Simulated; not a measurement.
# ZrTiS4: guest atoms put in, part 2 of 3

Aim: for ZrTiS4, relax the crystal and test it as a host for Li.

DFT r2SCAN, scalar-relativistic, plane waves, PAW. The steps go on from the part before.

## 3. Full relaxation

input.yaml

```yaml
crystal:
  lattice:
    - [3.5705441651, 0.0, 0.0]
    - [-1.7852720826, 3.0921819523, 0.0]
    - [0.0, 0.0, 12.29576]
  atoms:
    - { symbol: Zr, position: [0.0, 0.0, 0.5] }
    - { symbol: Ti, position: [0.0, 0.0, 0.0] }
    - { symbol: S, position: [0.66666667, 0.33333333, 0.889757] }
    - { symbol: S, position: [0.66666667, 0.33333333, 0.376641] }
    - { symbol: S, position: [0.33333333, 0.66666667, 0.623359] }
    - { symbol: S, position: [0.33333333, 0.66666667, 0.110243] }
basis:
  ecutwfc: 500
kpoints:
  mp_grid: { grid: [6, 6, 2] }
hamiltonian:
  xc: r2scan
scf:
  occupations: { method: gaussian, width: 0.02 }
output:
  forces: true
  stress: true
  eigenvalues: true
  write_density: true
  write_potential: true
  elf: true
  volumetric_format: npy
relax:
  adjacent_minimum: "off"
  f_tol: 0.02
  max_steps: 70
  cell: { stress_tol: 0.1 }
```

Run with:

```sh
dft run input.yaml --threads 2 --pin off --max-ram 5120MiB --backend cpu --events-out ev --progress --plain --runs-dir out
```

Standard output:

```text
Warning: RAYON_NUM_THREADS=2 ignored (pool sized by the plan → 2); use --threads N
Engine: dft, x86_64-unknown-linux-gnu
Pseudopotentials: kind: paw
Pseudopotential: Zr, paw, valence charge 12, recommended cutoff 500 eV (meta_gga), Zr.paw
Pseudopotential: Ti, paw, valence charge 12, recommended cutoff 500 eV (meta_gga), Ti.paw
Pseudopotential: S, paw, valence charge 6, recommended cutoff 500 eV (meta_gga), S.paw
Functional definition: r2SCAN
  parameter k0 = 0.174
  parameter k1 = 0.065
  parameter a1 = 4.9479
  exchange = r2scan_x(k0 = k0, k1 = k1, a1 = a1)
  correlation = r2scan_c
Crystal: 6 atoms, lattice volume = 135.755 Å³
Basis set: ecut = 500 eV, 3489 PW (Γ), exchange–correlation on 108×108×360 points (64 copies of the dense FFT grid, shifted against one another)
Bands: 30, of which v1, the nominal top of the filled ones, is band 24 counted from 1 (23 counted from 0)
Symmetry: 12 space group operations
Space group: P-3m1 (ITA 164), of the structure as read, at distance tolerance 5.1e-5 Å
k-points: 14 of 72
Non-local potential: Zr, projectors of the file, l = 0: 3, l = 1: 2, l = 2: 2, l = 3: 2
Non-local potential: Ti, projectors of the file, l = 0: 3, l = 1: 2, l = 2: 3, l = 3: 1
Non-local potential: S, projectors of the file, l = 0: 2, l = 1: 2, l = 2: 2
PAW form: soft (Blöchl's): semilocal exchange-correlation on the pseudo side does not see the compensation charge
PAW frozen core: Zr, regenerated for the run's functional (the file was generated under x = pbe(κ = 0.804, μ = 0.2195149727645171), c = pbe(β = 0.06672455060314922))
PAW frozen core: Ti, regenerated for the run's functional (the file was generated under x = pbe(κ = 0.804, μ = 0.2195149727645171), c = pbe(β = 0.06672455060314922))
PAW frozen core: S, regenerated for the run's functional (the file was generated under x = pbe(κ = 0.804, μ = 0.2195149727645171), c = pbe(β = 0.06672455060314922))
PAW one-centre angular grid: Zr, 590 points (default); XC on 160 Gauss nodes
PAW one-centre angular grid: Ti, 590 points (default); XC on 160 Gauss nodes
PAW one-centre angular grid: S, 302 points (default); XC on 160 Gauss nodes
Initial density: superposition of atomic densities (neutral atoms: chi_scale 0, normalization atom), corrected by the library's trained network
Initial wavefunctions: pseudopotential atomic-orbital guess
Functional: x = r2scan, c = r2scan; τ floored in thin density (d = 2e-4 eV/Å³)
SCF iter   1: F=—  HF=-10332.341427 eV  |F-HF|=—  |Δ(HF+E_count)|=         —  Δρ=1.57e-2  dr2=6.10e-1  dr2_τ=8.10e-2  ethr=1.77e-3  ⟨swp⟩=6.3  Hψ=1908  notcnv=0
preconditioner: auto → Resta (q_TF=auto, 2.294 Å⁻¹)  ε∞=7.0  [insulator: Δε(μ)=0.975 eV  Ē_g=7.369 eV  σ=0.020 eV  W_gap=1.00  n_scr=38 (ndim 8)  ℏωp=18.0 eV  f_vac=0.034  D(μ)=0.00/eV (n_scr^D=0)  ε∞_Penn≈7.0]
SCF iter   2: F=—  HF=-10332.349834 eV  |F-HF|=—  |Δ(HF+E_count)|=   8.41e-3  Δρ=9.70e-3  dr2=1.83e-1  dr2_τ=2.36e-2  ethr=1.27e-3  ⟨swp⟩=3.0  Hψ=931  notcnv=0  defer=24
SCF iter   3: F=—  HF=-10332.331028 eV  |F-HF|=—  |Δ(HF+E_count)|=   1.88e-2  Δρ=3.16e-3  dr2=1.68e-2  dr2_τ=8.04e-4  ethr=3.81e-4  ⟨swp⟩=2.8  Hψ=617  notcnv=0  defer=24
SCF iter   4: F=—  HF=-10332.330329 eV  |F-HF|=—  |Δ(HF+E_count)|=   6.99e-4  Δρ=1.12e-3  dr2=1.77e-3  dr2_τ=1.18e-4  ethr=3.51e-5  ⟨swp⟩=2.0  Hψ=610  notcnv=0  defer=24
SCF iter   5: F=—  HF=-10332.330372 eV  |F-HF|=—  |Δ(HF+E_count)|=   4.29e-5  Δρ=1.80e-4  dr2=1.20e-4  dr2_τ=2.91e-6  ethr=3.69e-6  ⟨swp⟩=2.0  Hψ=613  notcnv=0  defer=24
SCF iter   6: F=—  HF=-10332.330382 eV  |F-HF|=—  |Δ(HF+E_count)|=   1.03e-5  Δρ=5.91e-5  dr2=1.04e-5  dr2_τ=4.37e-7  ethr=2.50e-7  ⟨swp⟩=2.1  Hψ=595  notcnv=0  defer=24
SCF iter   7: F=—  HF=-10332.330387 eV  |F-HF|=—  |Δ(HF+E_count)|=   4.77e-6  Δρ=2.45e-5  dr2=1.96e-6  dr2_τ=4.04e-8  ethr=2.17e-8  ⟨swp⟩=2.3  Hψ=630  notcnv=0  defer=24
SCF iter   8: F=—  HF=-10332.330387 eV  |F-HF|=—  |Δ(HF+E_count)|=   9.71e-9  Δρ=7.67e-6  dr2=2.24e-7  dr2_τ=4.63e-9  ethr=4.08e-9  ⟨swp⟩=2.0  Hψ=513  notcnv=0  defer=24
SCF iter   9: F=-10332.330387 eV  HF=-10332.330387 eV  |F-HF|=1.90e-8  |Δ(HF+E_count)|=   1.03e-8  Δρ=3.01e-6  dr2=2.80e-8  dr2_τ=5.12e-10  ethr=2.08e-10  ⟨swp⟩=14.4  Hψ=2998  notcnv=0
SCF 1 converged in 9 iterations: F = -10332.330387 eV  dr2 = 2.80e-8
relax step   1: F+E_penalty+E_count = -10332.33038709 eV  Δ(F+E_penalty+E_count) = +0.000e0 eV  max|allowed force component| = 3.159e-1 eV/Å  Δτ_max = 0.0000 Å  P = -1.133 GPa  Ω = 135.755 Å³  (9 SCF iters, dr2 threshold 1.00e-7 eV, accepted)
Crystal: 6 atoms, lattice volume = 135.979 Å³
Basis set: ecut = 500 eV, 3501 PW (Γ), exchange–correlation on 108×108×360 points (64 copies of the dense FFT grid, shifted against one another)
Initial density: handed on by an earlier stage of this run
Initial wavefunctions: those handed on with the density
iter 1 solved again at ethr=8.53e-6 eV; its pass at ethr=3.10e-3 eV (dr2=4.10e-3 eV) is discarded
SCF iter   1: F=—  HF=-10332.309934 eV  |F-HF|=—  |Δ(HF+E_count)|=         —  Δρ=1.67e-3  dr2=4.19e-3  dr2_τ=2.44e-2  ethr=8.53e-6  ⟨swp⟩=2.3  Hψ=2529  notcnv=0
preconditioner: auto → Resta (q_TF=auto, 2.294 Å⁻¹)  ε∞=7.4  [insulator: Δε(μ)=0.800 eV  Ē_g=7.137 eV  σ=0.020 eV  W_gap=1.00  n_scr=38 (ndim 8)  ℏωp=18.0 eV  f_vac=0.049  D(μ)=0.00/eV (n_scr^D=0)  ε∞_Penn≈7.4]
SCF iter   2: F=—  HF=-10332.322760 eV  |F-HF|=—  |Δ(HF+E_count)|=   1.28e-2  Δρ=9.72e-4  dr2=1.42e-3  dr2_τ=5.29e-5  ethr=8.53e-6  ⟨swp⟩=2.2  Hψ=732  notcnv=0
SCF iter   3: F=—  HF=-10332.322909 eV  |F-HF|=—  |Δ(HF+E_count)|=   1.50e-4  Δρ=5.75e-4  dr2=7.34e-4  dr2_τ=4.85e-5  ethr=2.96e-6  ⟨swp⟩=2.1  Hψ=707  notcnv=0
SCF iter   4: F=—  HF=-10332.322892 eV  |F-HF|=—  |Δ(HF+E_count)|=   1.73e-5  Δρ=3.50e-4  dr2=2.95e-4  dr2_τ=1.78e-5  ethr=1.53e-6  ⟨swp⟩=2.1  Hψ=661  notcnv=0
SCF iter   5: F=—  HF=-10332.322875 eV  |F-HF|=—  |Δ(HF+E_count)|=   1.71e-5  Δρ=9.50e-5  dr2=2.70e-5  dr2_τ=5.50e-7  ethr=6.15e-7  ⟨swp⟩=2.0  Hψ=459  notcnv=0
SCF iter   6: F=—  HF=-10332.322878 eV  |F-HF|=—  |Δ(HF+E_count)|=   3.14e-6  Δρ=2.60e-5  dr2=4.15e-6  dr2_τ=6.53e-8  ethr=5.63e-8  ⟨swp⟩=2.0  Hψ=571  notcnv=0
SCF iter   7: F=—  HF=-10332.322878 eV  |F-HF|=—  |Δ(HF+E_count)|=   3.36e-7  Δρ=1.31e-5  dr2=8.94e-7  dr2_τ=1.21e-8  ethr=8.65e-9  ⟨swp⟩=2.0  Hψ=566  notcnv=0
SCF iter   8: F=-10332.322878 eV  HF=-10332.322878 eV  |F-HF|=2.22e-8  |Δ(HF+E_count)|=   8.79e-8  Δρ=3.73e-6  dr2=5.49e-8  dr2_τ=1.04e-9  ethr=1.25e-9  ⟨swp⟩=11.0  Hψ=2966  notcnv=0
SCF 2 converged in 8 iterations: F = -10332.322878 eV  dr2 = 5.49e-8
relax step   2: F+E_penalty+E_count = -10332.32287753 eV  Δ(F+E_penalty+E_count) = +7.510e-3 eV  max|allowed force component| = 4.364e-1 eV/Å  Δτ_max = 0.0533 Å  P = +0.655 GPa  Ω = 135.979 Å³  energy of the carried Pulay correction = -4.931e-5 eV  (8 SCF iters, dr2 threshold 6.00e-7 eV, rejected (line search))
Crystal: 6 atoms, lattice volume = 134.954 Å³
Basis set: ecut = 500 eV, 3453 PW (Γ), exchange–correlation on 108×108×360 points (64 copies of the dense FFT grid, shifted against one another)
iter 1 solved again at ethr=7.47e-6 eV; its pass at ethr=3.10e-3 eV (dr2=3.58e-3 eV) is discarded
SCF iter   1: F=—  HF=-10332.342468 eV  |F-HF|=—  |Δ(HF+E_count)|=         —  Δρ=1.30e-3  dr2=3.75e-3  dr2_τ=1.25e-2  ethr=7.47e-6  ⟨swp⟩=2.2  Hψ=2491  notcnv=0
preconditioner: auto → Resta (q_TF=auto, 2.297 Å⁻¹)  ε∞=7.4  [insulator: Δε(μ)=0.735 eV  Ē_g=7.131 eV  σ=0.020 eV  W_gap=1.00  n_scr=38 (ndim 8)  ℏωp=18.1 eV  f_vac=0.034  D(μ)=0.00/eV (n_scr^D=0)  ε∞_Penn≈7.4]
SCF iter   2: F=—  HF=-10332.342074 eV  |F-HF|=—  |Δ(HF+E_count)|=   3.94e-4  Δρ=8.09e-4  dr2=1.17e-3  dr2_τ=4.28e-5  ethr=7.47e-6  ⟨swp⟩=2.0  Hψ=724  notcnv=0
SCF iter   3: F=—  HF=-10332.342098 eV  |F-HF|=—  |Δ(HF+E_count)|=   2.37e-5  Δρ=5.53e-4  dr2=7.32e-4  dr2_τ=3.08e-5  ethr=2.43e-6  ⟨swp⟩=2.4  Hψ=704  notcnv=0
SCF iter   4: F=—  HF=-10332.342031 eV  |F-HF|=—  |Δ(HF+E_count)|=   6.67e-5  Δρ=1.43e-4  dr2=7.73e-5  dr2_τ=1.49e-6  ethr=1.53e-6  ⟨swp⟩=2.0  Hψ=585  notcnv=0
SCF iter   5: F=—  HF=-10332.342034 eV  |F-HF|=—  |Δ(HF+E_count)|=   2.78e-6  Δρ=5.22e-5  dr2=1.04e-5  dr2_τ=3.44e-7  ethr=1.61e-7  ⟨swp⟩=2.0  Hψ=583  notcnv=0
SCF iter   6: F=—  HF=-10332.342032 eV  |F-HF|=—  |Δ(HF+E_count)|=   2.57e-6  Δρ=2.54e-5  dr2=3.10e-6  dr2_τ=2.16e-7  ethr=2.16e-8  ⟨swp⟩=2.0  Hψ=600  notcnv=0
SCF iter   7: F=—  HF=-10332.342035 eV  |F-HF|=—  |Δ(HF+E_count)|=   3.30e-6  Δρ=8.85e-6  dr2=4.17e-7  dr2_τ=8.12e-9  ethr=6.45e-9  ⟨swp⟩=2.0  Hψ=559  notcnv=0
SCF iter   8: F=—  HF=-10332.342035 eV  |F-HF|=—  |Δ(HF+E_count)|=   5.55e-8  Δρ=2.86e-6  dr2=2.87e-8  dr2_τ=8.25e-10  ethr=8.69e-10  ⟨swp⟩=2.0  Hψ=622  notcnv=0
SCF iter   9: F=—  HF=-10332.342035 eV  |F-HF|=—  |Δ(HF+E_count)|=   8.01e-9  Δρ=7.81e-7  dr2=2.74e-9  dr2_τ=7.54e-11  ethr=5.97e-11  ⟨swp⟩=2.0  Hψ=612  notcnv=0
SCF iter  10: F=-10332.342035 eV  HF=-10332.342035 eV  |F-HF|=5.82e-11  |Δ(HF+E_count)|=  4.67e-10  Δρ=2.52e-7  dr2=1.54e-10  dr2_τ=7.07e-12  ethr=1.00e-12  ⟨swp⟩=5.6  Hψ=2331  notcnv=0
SCF 3 converged in 10 iterations: F = -10332.342035 eV  dr2 = 1.54e-10
relax step   3: F+E_penalty+E_count = -10332.34203493 eV  Δ(F+E_penalty+E_count) = -1.165e-2 eV  max|allowed force component| = 1.951e-2 eV/Å  Δτ_max = 0.0142 Å  P = -0.106 GPa  Ω = 134.954 Å³  energy of the carried Pulay correction = +1.769e-4 eV  (10 SCF iters, accepted)
[... 11 lines left out ...]
relax step   4: F+E_penalty+E_count = -10332.34375636 eV  Δ(F+E_penalty+E_count) = -1.721e-3 eV  max|allowed force component| = 1.675e-2 eV/Å  Δτ_max = 0.0101 Å  P = +0.001 GPa  Ω = 133.916 Å³  energy of the carried Pulay correction = +4.079e-4 eV  (6 SCF iters, dr2 threshold 2.83e-7 eV, accepted)
[... 15 lines left out ...]
relax step   5: F+E_penalty+E_count = -10332.34447850 eV  Δ(F+E_penalty+E_count) = -7.221e-4 eV  max|allowed force component| = 1.054e-2 eV/Å  Δτ_max = 0.0130 Å  P = +0.036 GPa  Ω = 132.799 Å³  energy of the carried Pulay correction = +6.585e-4 eV  (10 SCF iters, accepted)
Initial wavefunctions: pseudopotential atomic-orbital guess (no wavefunctions were taken with the density)
iter 1 solved again at ethr=6.15e-8 eV; its pass at ethr=3.10e-3 eV (dr2=2.95e-5 eV) is discarded
SCF iter   1: F=—  HF=-10332.343883 eV  |F-HF|=—  |Δ(HF+E_count)|=         —  Δρ=4.24e-5  dr2=2.33e-7  dr2_τ=2.49e-6  ethr=6.15e-8  ⟨swp⟩=3.0  Hψ=3016  notcnv=0
preconditioner: auto → Resta (q_TF=auto, 2.303 Å⁻¹)  ε∞=7.5  [insulator: Δε(μ)=0.743 eV  Ē_g=7.138 eV  σ=0.020 eV  W_gap=1.00  n_scr=38 (ndim 8)  ℏωp=18.2 eV  f_vac=0.028  D(μ)=0.00/eV (n_scr^D=0)  ε∞_Penn≈7.5]
SCF iter   2: F=—  HF=-10332.343891 eV  |F-HF|=—  |Δ(HF+E_count)|=   8.07e-6  Δρ=2.20e-5  dr2=6.83e-8  dr2_τ=1.28e-7  ethr=4.84e-10  ⟨swp⟩=2.0  Hψ=725  notcnv=0
SCF iter   3: F=—  HF=-10332.343891 eV  |F-HF|=—  |Δ(HF+E_count)|=   2.06e-7  Δρ=4.39e-6  dr2=4.09e-8  dr2_τ=2.50e-9  ethr=1.42e-10  ⟨swp⟩=2.0  Hψ=735  notcnv=0
SCF iter   4: F=—  HF=-10332.343891 eV  |F-HF|=—  |Δ(HF+E_count)|=   4.79e-9  Δρ=9.81e-7  dr2=5.22e-10  dr2_τ=2.22e-10  ethr=8.53e-11  ⟨swp⟩=2.0  Hψ=484  notcnv=0
SCF iter   5: F=-10332.343891 eV  HF=-10332.343891 eV  |F-HF|=7.28e-12  |Δ(HF+E_count)|=  5.78e-10  Δρ=4.16e-7  dr2=1.62e-10  dr2_τ=2.23e-11  ethr=1.00e-12  ⟨swp⟩=7.4  Hψ=2237  notcnv=0
SCF 6 converged in 5 iterations: F = -10332.343891 eV  dr2 = 1.62e-10
relax step   6: F+E_penalty+E_count = -10332.34389132 eV  Δ(F+E_penalty+E_count) = +5.872e-4 eV  max|allowed force component| = 1.058e-2 eV/Å  Δτ_max = 0.0000 Å  P = +0.034 GPa  Ω = 132.799 Å³  stress off target by 5.73e-2 GPa  SCF on the basis re-selected at this cell (its energy is not comparable with the rows above)  (5 SCF iters)
basis re-selected at this cell: Δ(F+E_penalty+E_count) = +5.872e-4 eV, ΔP = -0.002 GPa vs the last step (what re-selecting the basis moved, of the pressure what is left beyond the Pulay correction that the steps carried, after the strain that the cell walked since its last selection, with what the two solves' SCF thresholds leave and, on support functions, any second-order correction that the steps lacked; it is no measure of the basis error at this ecutwfc). This SCF's stress stands 5.73e-2 GPa from its target on what of the cell is left free (relax.cell.stress_tol is 1.00e-1 GPa) and its largest allowed force component is 1.06e-2 eV/Å (relax.f_tol is 2.00e-2 eV/Å): within both
SCF converged after 5 iterations
Free energy (F): -10332.343891 eV
Harris-Foulkes:  -10332.343891 eV  (|F-HF|=7.28e-12)
Internal energy: -10332.343891 eV  (E = F + TS)
E sigma→0 (E₀):  -10332.343891 eV
Fermi energy:    6.720118 eV
--- Per-component energies (eV) ---
  E_band       = -454.214348
  E_kinetic    = 1029.595120
  E_local      = -3118.170364  (includes V_loc(G=0)·N_el)
  E_nonlocal   = 194.799758
  E_hartree    = 1200.473050
  E_xc         = -617.302424
  E_vxc        = -723.686944  (∫ρ·V_xc dr)
  E_paw        = -6462.867903  (= ΣΔE_a)
  E_vpaw       = -276.906477  (= ΣTr[D̂ρ^β])
  E_aug_tail   = 0.000105  (compensation charges beyond the density's cutoff)
  E_vtau       = 39.208809  (kinetic-family band-sum trace: ∫τ·v_τ [+ j·A + Jᵃ·Aᵃ] dr)
  E_ewald      = -2558.013968
  E_core_change = -0.857266  (= ΣΔE_core)
  E_smearing   = -0.000000  (= −TS)
  E_closure    = -0.000000  (closes the sum)
  Σ components = -10332.343891   (vs F -10332.343891, Δ=0.00e0)
--- Forces (eV/Å), atoms counted from 1 ---
  atom   1  Zr     0.00000000    -0.00000000     0.00000000
  atom   2  Ti     0.00000000     0.00000000     0.00000000
  atom   3  S     -0.00000000    -0.00000000    -0.00232893
  atom   4  S     -0.00000000    -0.00000000    -0.01057942
  atom   5  S      0.00000000     0.00000000     0.01057942
  atom   6  S      0.00000000     0.00000000     0.00232893
  max |Σ_I F_I| component: 2.78e-17 eV/Å
--- Stress (GPa, compression-positive) ---
        0.021951      -0.000000       0.000000
       -0.000000       0.021951       0.000000
        0.000000       0.000000       0.057280
  P = ⅓ Tr σ = 0.0337 GPa (0.337 kbar)
--- Band table (eV; the first three rows and the last of 14) ---
  k-point 0: bands = ["-53.7083", "-44.2224", "-28.8592", "-28.8054", "-28.8054", "-21.6061", "-21.4182", "-21.4182", "-7.2615", "-6.9255", "-5.9482", "-5.6303", "1.7526", "2.7758", "3.4293", "3.4293", "3.5330", "3.5330", "4.5748", "6.2225", "6.2225", "6.3098", "6.3485", "6.3485", "7.1422", "7.1422", "8.0944", "8.2294", "8.2294", "9.1179"]
  k-point 1: bands = ["-53.7083", "-44.2225", "-28.8593", "-28.8054", "-28.8054", "-21.6061", "-21.4182", "-21.4182", "-7.2396", "-6.9685", "-5.8131", "-5.7466", "2.0700", "2.2642", "3.4307", "3.4307", "3.5313", "3.5313", "5.2619", "5.6968", "6.2422", "6.2422", "6.3278", "6.3278", "7.1424", "7.1424", "8.1895", "8.2295", "8.2295", "9.1444"]
  k-point 2: bands = ["-53.7067", "-44.2153", "-28.8554", "-28.8257", "-28.8100", "-21.5854", "-21.5078", "-21.4372", "-6.9825", "-6.6243", "-5.9168", "-5.6533", "2.1354", "2.7750", "3.0379", "3.1247", "3.5439", "3.6704", "4.7437", "4.7886", "5.3455", "5.5752", "5.6537", "6.3266", "7.3676", "7.8256", "8.1575", "8.3659", "9.0109", "9.4621"]
  k-point 13: bands = ["-53.7012", "-44.1904", "-28.8613", "-28.8613", "-28.8418", "-21.6586", "-21.6586", "-21.5112", "-5.7066", "-5.7066", "-5.6529", "-5.6529", "2.5209", "2.5209", "2.6070", "2.7059", "2.7059", "2.8910", "4.1490", "4.1490", "4.2189", "4.4132", "4.4132", "4.4415", "7.5963", "8.2701", "8.2701", "9.1893", "9.5329", "9.5329"]
--- Relaxed structure (5 steps of the walk, 4 accepted, 1 SCFs on fresh bases) ---
  F+E_penalty+E_count = -10332.34389132 eV   max|allowed force component| = 1.058e-2 eV/Å   (the final SCF, on the basis selected at the relaxed cell)
  cell:  # Å, volume = 132.7994 Å³
    - [3.573925057227953, 2.8894881052613976e-11, -4.103204776518641e-33]
    - [-1.786962528639, 3.0951098907667136, -6.36859920937743e-33]
    - [-1.4130065006669986e-32, -3.348211055928323e-32, 12.005348123480212]
  atoms:
    - { symbol: Zr, position: [3.5635603167436462e-34, -7.35295442066548e-35, 0.5000000000000001] }
    - { symbol: Ti, position: [4.22308853273615e-34, -7.871986497456435e-35, 2.3513843742027163e-20] }
    - { symbol: S, position: [0.6666666666666666, 0.3333333333333334, 0.8884582965108289] }
    - { symbol: S, position: [0.6666666666666666, 0.3333333333333334, 0.37601367438684635] }
    - { symbol: S, position: [0.3333333333333334, 0.6666666666666669, 0.6239863256131538] }
    - { symbol: S, position: [0.3333333333333334, 0.6666666666666669, 0.11154170348917114] }
```

Run time: 26 s. Hardware: 2 threads of Intel Xeon at 2.60GHz (Ice Lake), shared host; peak memory 0.81 GiB.

Step by step:

```csv
step,E - E(step 1) (eV/cell),largest force component (eV/Å),pressure (GPa),volume (Å³)
1,0.0000,0.3159,-1.13,135.75
2,0.0075,0.4364,0.66,135.98
3,-0.0116,0.0195,-0.11,134.95
4,-0.0134,0.0168,0.00,133.92
5,-0.0141,0.0105,0.04,132.80
6,-0.0135,0.0106,0.03,132.80
```

Step 1 is the start. Step 6 repeats the geometry before it on a plane-wave basis chosen anew for that cell, so its energy need not be comparable with the rows above. Step 2 was tried and not accepted.

|  | before | after | change |
| --- | --- | --- | --- |
| a (Å) | 3.571 | 3.574 | +0.1 % |
| b (Å) | 3.571 | 3.574 | +0.1 % |
| c (Å) | 12.296 | 12.005 | -2.4 % |
| volume (Å³/atom) | 22.63 | 22.13 | -2.2 % |
| shortest distance (Å) | 2.467 | 2.460 | -0.3 % |
| space group (0.01 Å) | P-3m1 | P-3m1 | same |

The run keeps the 12 symmetry operations of the start, so it could not have lowered the symmetry.

Density in a lattice plane of the grid's cell (edges 3.57 and 12.01 Å, at 1.000 of the third edge), which holds Zr and Ti.

Ten even steps from ' ' (0.01 e/Å³) to '@' (10.04 e/Å³):
```
--..          ..
                
                
                
                
                
                
                
::..          ..
::--          --
::..          ..
                
                
                
                
                
                
                
--..          ..
@@**          **
```
Columns run along the first of these edges and rows up along the second, over one cell in 8 and 20 even steps from the bottom left corner. Atoms in the plane (fractional): Zr at (0.00, 0.50), Ti at (0.00, 0.00).

ELF in the same plane.

Ten even steps from '0' (0.00) to '9' (0.80):
```
76267626
01699961
01699961
00145410
00000000
00267620
01699961
11599951
99347439
08612168
99347439
11599951
01699961
00267620
00000000
00145410
01699961
01699961
76267626
06212126
```
Columns run along the first of these edges and rows up along the second, over one cell in 8 and 20 even steps from the bottom left corner. Atoms in the plane (fractional): Zr at (0.00, 0.50), Ti at (0.00, 0.00).

Both are smooth fields of the valence electrons: close to the nuclei they are not physical.

Outside the cores ELF peaks at 0.92 beside S, off the lines to its neighbours, 0.8 Å from S; 0.88 on the S–Ti line, 0.9 Å from S.

## 4. Case: 2 Li put on empty site 1 in one host cell


The cell holds 1 Zr, 1 Ti, 4 S, 2 Li: a = 3.574 Å, b = 3.574 Å, c = 12.005 Å, α = 90.00°, β = 90.00°, γ = 120.00°.

## 5. A first look at the start

input.yaml

```yaml
crystal:
  lattice:
    - [3.5739250572, 0.0, 0.0]
    - [-1.7869625286, 3.0951098908, 0.0]
    - [0.0, 0.0, 12.0053481235]
  atoms:
    - { symbol: Zr, position: [0.0, 1.0, 0.5] }
    - { symbol: Ti, position: [0.0, 1.0, 0.0], spin: 1.0 }
    - { symbol: S, position: [0.6666666667, 0.3333333333, 0.8884582965] }
    - { symbol: S, position: [0.6666666667, 0.3333333333, 0.3760136744] }
    - { symbol: S, position: [0.3333333333, 0.6666666667, 0.6239863256] }
    - { symbol: S, position: [0.3333333333, 0.6666666667, 0.1115417035] }
    - { symbol: Li, position: [0.0, 0.0, 0.7619047619] }
    - { symbol: Li, position: [0.0, 0.0, 0.2380952381] }
basis:
  ecutwfc: 500
kpoints:
  mp_grid: { grid: [6, 6, 2] }
hamiltonian:
  xc: r2scan
scf:
  occupations: { method: gaussian, width: 0.1 }
  lower_state_search: "off"
output:
  forces: true
  stress: true
  eigenvalues: true
  populations: true
magnetization:
  spin_polarized: true
```

Run with:

```sh
dft run input.yaml --threads 2 --pin off --max-ram 5120MiB --backend cpu --events-out ev --progress --plain --runs-dir out
```

Standard output (excerpt; [...] marks lines left out):

```text
Warning: RAYON_NUM_THREADS=2 ignored (pool sized by the plan → 2); use --threads N
[...]
[... 4 set-up lines as earlier in the session ...]
[...]
       -0.000000      -0.000000       8.919340
  P = ⅓ Tr σ = 4.5158 GPa (45.158 kbar)
--- Band table (eV; the first three rows and the last of 28) ---
[...]
--- Löwdin populations: 8 sites ---
  site symbol       q [e]    m [muB]
     0     Zr     11.4351    -0.3204
     1     Ti     11.2430     1.0599
     2      S      6.6329    -0.0358
     3      S      6.4878    -0.0151
     4      S      6.4878    -0.0151
     5      S      6.6329    -0.0358
     6     Li      2.3525     0.0009
     7     Li      2.3525     0.0009
  spilling = 0.006951 (of n_electrons = 54.000000)
```

Run time: 20 s. Hardware: 2 threads of Intel Xeon at 2.60GHz (Ice Lake), shared host; peak memory 0.88 GiB.

## 6. Next: 1 Li put on empty site 1 in a repeat of 2 host cells


The cell holds 2 Zr, 2 Ti, 8 S, 1 Li: a = 7.148 Å, b = 3.574 Å, c = 12.005 Å, α = 90.00°, β = 90.00°, γ = 120.00°.

(Part 2 of 3 ends here.)
